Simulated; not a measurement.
# MgO: scans of the energy surface

The task, for MgO: map the energy of atom 2 (O) over a plane and see what random moves of the atoms cost.

The COD cell was measured well above room temperature, so it is larger than a cold one.

Computed with an electronic-structure code (DFT PBE, scalar-relativistic, plane waves, PAW, unless a step's input says otherwise).

1 further run of the same task is left out (set aside as unsound or not needed). Runs told in other sessions of the task aren't counted.

## 1. Starting point

It takes space group Fm-3m (No. 225, cubic). The conventional cell has a = 4.254 Å, b = 4.254 Å, c = 4.254 Å, α = 90.00°, β = 90.00°, γ = 90.00°. Mg (site symmetry m-3m) is surrounded by 6 O at 2.13 Å. O (site symmetry m-3m) is surrounded by 6 Mg at 2.13 Å.

Coordinates:

```
Mg O
1.0
     0.00000    2.12692    2.12692
     2.12692    0.00000    2.12692
     2.12692    2.12692    0.00000
Mg O
1 1
Cartesian
  0.0000 0.0000 0.0000
  2.1269 2.1269 2.1269
```

This cell was relaxed beforehand with the same method: volume 9.62 Å³/atom, gap on the mesh 4.46 eV.

## 2. The reference cell

The reference gives a free energy of -2494.1390 eV, pressure 0.00 GPa, largest force 0.000 eV/Å and gap on the mesh 4.46 eV. It was computed beforehand with the settings of the runs below.

## 3. Setting up one atom moved over a plane

Atom 2 (O) is moved by p along (1.000, 0.000, 0.000) and q along (0.000, 1.000, 0.000) (Å), all else fixed; its images in the other cells move with it. Points alike by symmetry are run once.

## 4. p = -0.200, q = -0.200

input.yaml

```yaml
crystal:
  lattice:
    - [0.0, 2.1269229054, 2.1269229054]
    - [2.1269229054, 0.0, 2.1269229054]
    - [2.1269229054, 2.1269229054, 0.0]
  atoms:
    - { symbol: Mg, position: [0.0, 0.0, 0.0] }
    - { symbol: O, position: [0.5, 0.5, 0.4059674427] }
basis:
  ecutwfc: 420
kpoints:
  mp_grid: { grid: [10, 10, 10] }
hamiltonian:
  xc: pbe
scf:
  occupations: { method: gaussian, width: 0.05 }
output:
  forces: true
  stress: true
  eigenvalues: true
```

Launch:

```sh
$ dft run input.yaml --threads 2 --pin off --max-ram 5120MiB --backend cpu --events-out ev --progress --plain --runs-dir out
```

The program printed, cut to the lines that bear on the results:

```text
Warning: RAYON_NUM_THREADS=2 ignored (pool sized by the plan → 2); use --threads N
[...]
Pseudopotentials: kind: paw
Pseudopotential: Mg, paw, valence charge 10, recommended cutoff 420 eV (normal), Mg.paw
Pseudopotential: O, paw, valence charge 6, recommended cutoff 420 eV (normal), O.paw
Functional definition: PBE
[...]
Crystal: 2 atoms, lattice volume = 19.244 Å³
Basis set: ecut = 420 eV, 339 PW (Γ), exchange–correlation on 48×48×48 points (8 copies of the dense FFT grid, shifted against one another)
Bands: 12, of which v1, the nominal top of the filled ones, is band 8 counted from 1 (7 counted from 0)
Symmetry: 4 space group operations
Space group: Imm2 (ITA 44), of the structure as read, at distance tolerance 2.7e-5 Å
k-points: 171 of 1000 (time reversal used)
[...]
SCF iter   1: F=—  HF=-2493.938226 eV  |F-HF|=—  |Δ(HF+E_count)|=         —  Δρ=9.52e-4  dr2=9.35e-5  ethr=1.77e-3  ⟨swp⟩=5.6  Hψ=12165  notcnv=0
[...]
SCF iter   6: F=-2493.938361 eV  HF=-2493.938361 eV  |F-HF|=6.14e-11  |Δ(HF+E_count)|=  2.51e-10  Δρ=7.54e-7  dr2=3.98e-11  ethr=1.31e-11  ⟨swp⟩=1.9  Hψ=6314  notcnv=0
[...]
SCF converged after 6 iterations
Free energy (F): -2493.938361 eV
[...]
E sigma→0 (E₀):  -2493.938361 eV
Fermi energy:    9.932277 eV
[...]
--- Forces (eV/Å), atoms counted from 1 ---
  atom   1  Mg    -1.05931696    -1.05931696     0.00000000
  atom   2  O      1.05931506     1.05931506     0.00000000
[...]
--- Stress (GPa, compression-positive) ---
       11.173672      -2.459934       0.000000
       -2.459934      11.173672       0.000000
       -0.000000       0.000000      -1.455978
  P = ⅓ Tr σ = 6.9638 GPa (69.638 kbar)
--- Band table (eV; the first three rows and the last of 171) ---
  k-point 0: bands = ["-64.5462", "-31.2831", "-31.2721", "-31.2584", "-9.3677", "7.5933", "7.7098", "7.7161", "12.1485", "23.4026", "23.7317", "23.8621"]
[...]
```

It took 1.9 s on 2 threads of Oxide Virtual Turin-like (Zen 5), shared host; peak memory 0.35 GiB.

## 5. At p = -0.200, q = 0.000

input.yaml: that of step 4 with these lines changed.

```diff
@@ -7,3 +7,3 @@
     - { symbol: Mg, position: [0.0, 0.0, 0.0] }
-    - { symbol: O, position: [0.5, 0.5, 0.4059674427] }
+    - { symbol: O, position: [0.5470162787, 0.4529837213, 0.4529837213] }
 basis:
@@ -20 +20,5 @@
   eigenvalues: true
+  write_density: true
+  write_potential: true
+  elf: true
+  volumetric_format: npy
```

Launch:

```sh
$ dft run input.yaml --threads 2 --pin off --max-ram 5120MiB --backend cpu --events-out ev --progress --plain --runs-dir out
```

The program printed, cut to the lines that bear on the results:

```text
Warning: RAYON_NUM_THREADS=2 ignored (pool sized by the plan → 2); use --threads N
[...]
[... 4 set-up lines as earlier in the session ...]
[...]
Crystal: 2 atoms, lattice volume = 19.244 Å³
Basis set: ecut = 420 eV, 339 PW (Γ), exchange–correlation on 48×48×48 points (8 copies of the dense FFT grid, shifted against one another)
Bands: 12, of which v1, the nominal top of the filled ones, is band 8 counted from 1 (7 counted from 0)
Symmetry: 8 space group operations
Space group: I4mm (ITA 107), of the structure as read, at distance tolerance 2.7e-5 Å
k-points: 102 of 1000 (time reversal used)
[...]
SCF iter   1: F=—  HF=-2494.029845 eV  |F-HF|=—  |Δ(HF+E_count)|=         —  Δρ=7.28e-4  dr2=4.18e-5  ethr=1.77e-3  ⟨swp⟩=5.6  Hψ=7128  notcnv=0
[...]
SCF iter   6: F=-2494.030068 eV  HF=-2494.030068 eV  |F-HF|=4.55e-13  |Δ(HF+E_count)|=  6.19e-10  Δρ=2.48e-7  dr2=4.93e-12  ethr=2.60e-12  ⟨swp⟩=4.7  Hψ=5796  notcnv=0
[...]
SCF converged after 6 iterations
Free energy (F): -2494.030068 eV
[...]
E sigma→0 (E₀):  -2494.030068 eV
Fermi energy:    9.964560 eV
[...]
--- Forces (eV/Å), atoms counted from 1 ---
  atom   1  Mg    -1.23747273    -0.00000000     0.00000000
  atom   2  O      1.23747214    -0.00000000     0.00000000
[...]
--- Stress (GPa, compression-positive) ---
       12.565616       0.000000       0.000000
        0.000000      -0.765642       0.000000
        0.000000       0.000000      -0.765642
  P = ⅓ Tr σ = 3.6781 GPa (36.781 kbar)
--- Band table (eV; the first three rows and the last of 102) ---
  k-point 0: bands = ["-64.5868", "-31.3117", "-31.3117", "-31.3113", "-9.3498", "7.6880", "7.7381", "7.7381", "12.1907", "23.4896", "23.5733", "23.5733"]
[...]
```

Run time: 1.5 s. Hardware: 2 threads of Oxide Virtual Turin-like (Zen 5), shared host; peak memory 0.34 GiB.

Axes a, b and c in the maps are those of this run's conventional cell (a, b, c = 3.008, 3.008, 4.254 Å).

Density in a lattice plane of the grid's cell (edges 3.01 and 4.25 Å, at 0.000 of the third edge), which holds Mg and O.

Ten even steps from ' ' (0.07 e/Å³) to '@' (31.42 e/Å³):
```
##++::                      ::++
::::                          ::
                                
                                
                                
                                
                                
                                
....                          ..
::....                      ....
::::..                      ..::
::....                      ....
....                          ..
                                
                                
                                
                                
::::                          ::
##++::                      ::++
@@##--                      --##
```
Columns run along the first of these edges and rows up along the second, over one cell in 16 and 20 even steps from the bottom left corner. Atoms in the plane (fractional): Mg at (0.00, 0.00), O at (0.00, 0.45).

ELF in the same plane.

Ten even steps from ' ' (0.02) to '@' (0.82):
```
----++--                  --++--
======::                  ::====
----..                      ..--
                                
........                  ......
****++==::..          ..::==++**
@@@@%%##++--..      ..--++##%%@@
@@@@@@@@##++::      ::++##@@@@@@
%%@@@@@@@@##--..  ..--##@@@@@@@@
==**@@@@@@%%==..  ..==%%@@@@@@**
::==%%@@@@%%==..  ..==%%@@@@%%==
++**@@@@@@##==..  ..==##@@@@@@**
@@@@@@@@%%**--..  ..--**%%@@@@@@
@@@@@@%%##++::      ::++##%%@@@@
******++==::..      ..::==++****
::::......              ......::
::::..                      ..::
======::                  ::--==
::--==--                  --==--
..::====..              ..====::
```
Columns run along the first of these edges and rows up along the second, over one cell in 16 and 20 even steps from the bottom left corner. Atoms in the plane (fractional): Mg at (0.00, 0.00), O at (0.00, 0.45).

Both are smooth fields of the valence electrons: close to the nuclei they are not physical.

Outside the cores ELF peaks at 0.83 in the shell around O, 0.6 Å from O.

## 6. p = -0.200, q = -0.100

input.yaml: that of step 5 with these lines changed.

```diff
@@ -7,3 +7,3 @@
     - { symbol: Mg, position: [0.0, 0.0, 0.0] }
-    - { symbol: O, position: [0.5470162787, 0.4529837213, 0.4529837213] }
+    - { symbol: O, position: [0.5235081393, 0.4764918607, 0.429475582] }
 basis:
@@ -20,5 +20 @@
   eigenvalues: true
-  write_density: true
-  write_potential: true
-  elf: true
-  volumetric_format: npy
```

Launch:

```sh
$ dft run input.yaml --threads 2 --pin off --max-ram 5120MiB --backend cpu --events-out ev --progress --plain --runs-dir out
```

The program printed, cut to the lines that bear on the results:

```text
[...]
SCF converged after 6 iterations
Free energy (F): -2494.009765 eV
[...]
E sigma→0 (E₀):  -2494.009765 eV
Fermi energy:    9.957435 eV
[...]
--- Forces (eV/Å), atoms counted from 1 ---
  atom   1  Mg    -1.19393381    -0.42326981     0.00000000
  atom   2  O      1.19393524     0.42327038     0.00000000
[...]
--- Stress (GPa, compression-positive) ---
       12.204478      -1.112473       0.000000
       -1.112476       2.117470       0.000000
        0.000000       0.000000      -0.943039
  P = ⅓ Tr σ = 4.4596 GPa (44.596 kbar)
--- Band table (eV; the first three rows and the last of 282) ---
  k-point 0: bands = ["-64.5765", "-31.3075", "-31.3017", "-31.2947", "-9.3543", "7.6615", "7.7312", "7.7346", "12.1803", "23.4363", "23.6132", "23.6773"]
[...]
```

Run time: 2.5 s. Hardware: 2 threads of Oxide Virtual Turin-like (Zen 5), shared host; peak memory 0.41 GiB.

## 7. p = -0.100, q = 0.000

input.yaml: that of step 6 with these lines changed.

```diff
@@ -7,3 +7,3 @@
     - { symbol: Mg, position: [0.0, 0.0, 0.0] }
-    - { symbol: O, position: [0.5235081393, 0.4764918607, 0.429475582] }
+    - { symbol: O, position: [0.5235081393, 0.4764918607, 0.4764918607] }
 basis:
```

Launch:

```sh
$ dft run input.yaml --threads 2 --pin off --max-ram 5120MiB --backend cpu --events-out ev --progress --plain --runs-dir out
```

The program printed, cut to the lines that bear on the results:

```text
Warning: RAYON_NUM_THREADS=2 ignored (pool sized by the plan → 2); use --threads N
[...]
[... 4 set-up lines as earlier in the session ...]
[...]
Crystal: 2 atoms, lattice volume = 19.244 Å³
Basis set: ecut = 420 eV, 339 PW (Γ), exchange–correlation on 48×48×48 points (8 copies of the dense FFT grid, shifted against one another)
Bands: 12, of which v1, the nominal top of the filled ones, is band 8 counted from 1 (7 counted from 0)
[... 2 set-up lines as earlier in the session ...]
k-points: 102 of 1000 (time reversal used)
[...]
SCF iter   1: F=—  HF=-2494.114304 eV  |F-HF|=—  |Δ(HF+E_count)|=         —  Δρ=6.16e-4  dr2=2.35e-5  ethr=1.77e-3  ⟨swp⟩=5.6  Hψ=7058  notcnv=0
[...]
SCF iter   6: F=-2494.114471 eV  HF=-2494.114471 eV  |F-HF|=3.43e-10  |Δ(HF+E_count)|=  6.11e-10  Δρ=1.71e-6  dr2=4.17e-10  ethr=2.29e-11  ⟨swp⟩=2.0  Hψ=3914  notcnv=0
[...]
SCF converged after 6 iterations
Free energy (F): -2494.114471 eV
[...]
E sigma→0 (E₀):  -2494.114471 eV
Fermi energy:    9.994082 eV
[...]
--- Forces (eV/Å), atoms counted from 1 ---
  atom   1  Mg    -0.50762055    -0.00000000     0.00000000
  atom   2  O      0.50762367    -0.00000000     0.00000000
[...]
--- Stress (GPa, compression-positive) ---
        3.027269       0.000000       0.000000
        0.000000      -0.198227       0.000000
        0.000000       0.000000      -0.198227
  P = ⅓ Tr σ = 0.8769 GPa (8.769 kbar)
--- Band table (eV; the first three rows and the last of 102) ---
  k-point 0: bands = ["-64.6184", "-31.3431", "-31.3431", "-31.3426", "-9.3363", "7.7510", "7.7647", "7.7647", "12.2231", "23.4401", "23.4612", "23.4612"]
[...]
```

Run time: 0.99 s. Hardware: 2 threads of Oxide Virtual Turin-like (Zen 5), shared host; peak memory 0.33 GiB.

## 8. At p = -0.100, q = -0.100

input.yaml: that of step 7 with these lines changed.

```diff
@@ -7,3 +7,3 @@
     - { symbol: Mg, position: [0.0, 0.0, 0.0] }
-    - { symbol: O, position: [0.5235081393, 0.4764918607, 0.4764918607] }
+    - { symbol: O, position: [0.5, 0.5, 0.4529837213] }
 basis:
```

Launch:

```sh
$ dft run input.yaml --threads 2 --pin off --max-ram 5120MiB --backend cpu --events-out ev --progress --plain --runs-dir out
```

The program printed, cut to the lines that bear on the results:

```text
Warning: RAYON_NUM_THREADS=2 ignored (pool sized by the plan → 2); use --threads N
[...]
[... 4 set-up lines as earlier in the session ...]
[...]
Crystal: 2 atoms, lattice volume = 19.244 Å³
Basis set: ecut = 420 eV, 339 PW (Γ), exchange–correlation on 48×48×48 points (8 copies of the dense FFT grid, shifted against one another)
Bands: 12, of which v1, the nominal top of the filled ones, is band 8 counted from 1 (7 counted from 0)
[... 2 set-up lines as earlier in the session ...]
k-points: 171 of 1000 (time reversal used)
[...]
SCF iter   1: F=—  HF=-2494.090783 eV  |F-HF|=—  |Δ(HF+E_count)|=         —  Δρ=6.22e-4  dr2=2.32e-5  ethr=1.77e-3  ⟨swp⟩=5.6  Hψ=11897  notcnv=0
[...]
SCF iter   6: F=-2494.091000 eV  HF=-2494.091000 eV  |F-HF|=2.15e-9  |Δ(HF+E_count)|=   4.28e-8  Δρ=5.01e-6  dr2=3.17e-9  ethr=6.01e-11  ⟨swp⟩=2.0  Hψ=6705  notcnv=0
[...]
SCF converged after 6 iterations
Free energy (F): -2494.091000 eV
[...]
E sigma→0 (E₀):  -2494.091000 eV
Fermi energy:    9.985666 eV
[...]
--- Forces (eV/Å), atoms counted from 1 ---
  atom   1  Mg    -0.48712806    -0.48712806     0.00000000
  atom   2  O      0.48713427     0.48713427     0.00000000
[...]
--- Stress (GPa, compression-positive) ---
        2.792345      -0.488702       0.000000
       -0.488702       2.792345       0.000000
       -0.000000       0.000000      -0.389863
  P = ⅓ Tr σ = 1.7316 GPa (17.316 kbar)
--- Band table (eV; the first three rows and the last of 171) ---
  k-point 0: bands = ["-64.6078", "-31.3355", "-31.3327", "-31.3289", "-9.3409", "7.7261", "7.7565", "7.7589", "12.2125", "23.4184", "23.4994", "23.5363"]
[...]
```

Run time: 1.8 s. Hardware: 2 threads of Oxide Virtual Turin-like (Zen 5), shared host; peak memory 0.36 GiB.

## 9. Results of the scan

Energy above the undisturbed cell in eV/cell; points alike by symmetry are filled in, and a dash was not computed:

```
 p \ q  -0.200  -0.100  0.000  0.100  0.200
-0.200   0.201   0.129  0.109  0.129  0.201
-0.100   0.129   0.048  0.024  0.048  0.129
 0.000   0.109   0.024  0.000  0.024  0.109
 0.100   0.129   0.048  0.024  0.048  0.129
 0.200   0.201   0.129  0.109  0.129  0.201
```

Pressure in GPa:

```
 p \ q  -0.200  -0.100  0.000  0.100  0.200
-0.200     7.0     4.5    3.7    4.5    7.0
-0.100     4.5     1.7    0.9    1.7    4.5
 0.000     3.7     0.9    0.0    0.9    3.7
 0.100     4.5     1.7    0.9    1.7    4.5
 0.200     7.0     4.5    3.7    4.5    7.0
```

Gap on the mesh in eV:

| p \ q | -0.200 | -0.100 | 0.000 | 0.100 | 0.200 |
| --- | --- | --- | --- | --- | --- |
| -0.200 | 4.43 | 4.45 | 4.45 | 4.45 | 4.43 |
| -0.100 | 4.45 | 4.45 | 4.46 | 4.45 | 4.45 |
| 0.000 | 4.45 | 4.46 | 4.46 | 4.46 | 4.45 |
| 0.100 | 4.45 | 4.45 | 4.46 | 4.45 | 4.45 |
| 0.200 | 4.43 | 4.45 | 4.45 | 4.45 | 4.43 |

## 10. Zero of energy

The cell is repeated 4 times, 8 atoms in all. Reference values: F = -9976.5559 eV; pressure 0.00 GPa; largest force 0.000 eV/Å; gap on the mesh 4.46 eV. It was computed beforehand with the settings of the runs below.

## 11. The scan: random displacements

All atoms are moved at random with no net shift, in some cells together with a random strain.

## 12. At rms move = 0.483 Å

input.yaml

```yaml
crystal:
  lattice:
    - [4.4618339732, 0.1254251849, 0.0950250165]
    - [-0.1254251849, -4.4398100037, 0.0180525251]
    - [-0.0950250165, 0.0180525251, -4.3732518445]
  atoms:
    - { symbol: Mg, position: [0.1540918057, 0.0682634048, 0.0317393149] }
    - { symbol: Mg, position: [0.5007817832, 0.5096777132, -0.0296546653] }
    - { symbol: Mg, position: [0.4326222211, -0.041936659, 0.4432291238] }
    - { symbol: Mg, position: [-0.0719082653, 0.4718784796, 0.5098883885] }
    - { symbol: O, position: [0.651327368, -0.0939646953, 0.0746646272] }
    - { symbol: O, position: [-0.0818224979, 0.4796730898, -0.0172867041] }
    - { symbol: O, position: [-0.0729554164, 0.0757828496, 0.4987269764] }
    - { symbol: O, position: [0.4878630016, 0.5306258173, 0.4886929386] }
basis:
  ecutwfc: 420
kpoints:
  mp_grid: { grid: [6, 6, 6] }
hamiltonian:
  xc: pbe
scf:
  occupations: { method: gaussian, width: 0.05 }
output:
  forces: true
  stress: true
  eigenvalues: true
```

Launch:

```sh
$ dft run input.yaml --threads 2 --pin off --max-ram 5120MiB --backend cpu --events-out ev --progress --plain --runs-dir out
```

The program printed, cut to the lines that bear on the results:

```text
Warning: RAYON_NUM_THREADS=2 ignored (pool sized by the plan → 2); use --threads N
[...]
[... 4 set-up lines as earlier in the session ...]
[...]
Crystal: 8 atoms, lattice volume = 86.522 Å³
Basis set: ecut = 420 eV, 1707 PW (Γ), exchange–correlation on 60×60×60 points (8 copies of the dense FFT grid, shifted against one another)
Bands: 40, of which v1, the nominal top of the filled ones, is band 32 counted from 1 (31 counted from 0)
Symmetry: 1 space group operations
Space group: P1 (ITA 1), of the structure as read, at distance tolerance 4.4e-5 Å
k-points: 112 of 216 (time reversal used)
[...]
SCF iter   6: F=-9967.546460 eV  HF=-9967.546460 eV  |F-HF|=1.68e-8  |Δ(HF+E_count)|=   1.77e-7  Δρ=8.14e-6  dr2=6.18e-8  ethr=1.56e-10  ⟨swp⟩=7.3  Hψ=22589  notcnv=0
[...]
SCF converged after 6 iterations
Free energy (F): -9967.546460 eV
[...]
E sigma→0 (E₀):  -9967.546460 eV
Fermi energy:    8.026999 eV
[...]
--- Forces (eV/Å), atoms counted from 1 ---
  atom   1  Mg    -5.96456514     0.81401092     2.37561217
  atom   2  Mg     0.62119640    -0.78483901     0.15313768
  atom   3  Mg     3.12379043    -0.25216190    -3.47873386
  atom   4  Mg     0.08109887    -3.22975378     0.25361485
  atom   5  O     -4.72999048    -3.01382939     2.31758120
  atom   6  O      4.76772663     0.58395894    -0.38182717
  atom   7  O      4.16324390     4.11859336    -0.77900657
  atom   8  O     -2.06257522     1.76432438    -0.46033700
[...]
--- Stress (GPa, compression-positive) ---
       -9.643184      -8.044218      -7.009717
       -8.044213      23.055330      -1.721331
       -7.009720      -1.721332      12.977663
  P = ⅓ Tr σ = 8.7966 GPa (87.966 kbar)
--- Band table (eV; the first three rows and the last of 112) ---
[...]
```

Run time: 11 s. Hardware: 2 threads of Oxide Virtual Turin-like (Zen 5), shared host; peak memory 0.55 GiB.

(Continued in part 2 of 2.)
